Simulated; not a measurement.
Run this with the DFT code, driven from Python and show what comes out.

The script reads `liin.extxyz`:
```text
4
Lattice="0.0 3.393 3.393 3.393 0.0 3.393 3.393 3.393 0.0" Properties=species:S:1:pos:R:3 pbc="T T T"
Li    3.39300000    3.39300000    3.39300000
Li    5.08950000    5.08950000    5.08950000
In    0.00000000    0.00000000    0.00000000
In    1.69650000    1.69650000    1.69650000
```

`liin_restart.py`:
```python
"""Start a denser mesh for LiIn from a saved density."""

import dft as az

liin = az.Crystal.from_extxyz("liin.extxyz")

calculation = liin.calculation()
calculation = calculation.functional("pbe")
calculation = calculation.pseudopotentials("paw")
calculation = calculation.occupations("fermi_dirac", width=0.05)
coarse = calculation.kpoints(*(3, 3, 3)).checkpoint(write="ground.run").run(threads=1, pin="off").report
warm = calculation.kpoints(*(6, 6, 6)).checkpoint(read="ground.run").run(threads=1, pin="off").report
cold = calculation.kpoints(*(6, 6, 6)).run(threads=1, pin="off").report
for label, data in (("coarse", coarse), ("fine, from the saved density", warm), ("fine, fresh start", cold)):
    print(f"{label:30s} F = {data['free_energy_ev']:.5f} eV  iterations {data['n_iterations']}")
```

Output of `python liin_restart.py`:
```text
DeckWarning: basis.ecutwfc = 420 eV, auto-derived from the records' recommended cutoffs: set by Li (normal level)
coarse                         F = -11605.44899 eV  iterations 6
fine, from the saved density   F = -11606.06823 eV  iterations 6
fine, fresh start              F = -11606.06823 eV  iterations 6
```
(Warnings from the package without file and line, repeats left out.)

Reading the output:
- Total energies depend on the potentials; only differences at equal settings carry meaning. A total without «per atom» is that of the cell as typed.
- The starting cell is as deposited in a crystallographic database; the results hold for this polymorph, which needn't be the stable one.
- The whole script took 2.5 s on 1 thread of Intel(R) Xeon(R) 6975P-C (Granite Rapids), on a shared host, peak memory 0.4 GiB.

(Lines on the test bed's own set-up are left out of the output.)
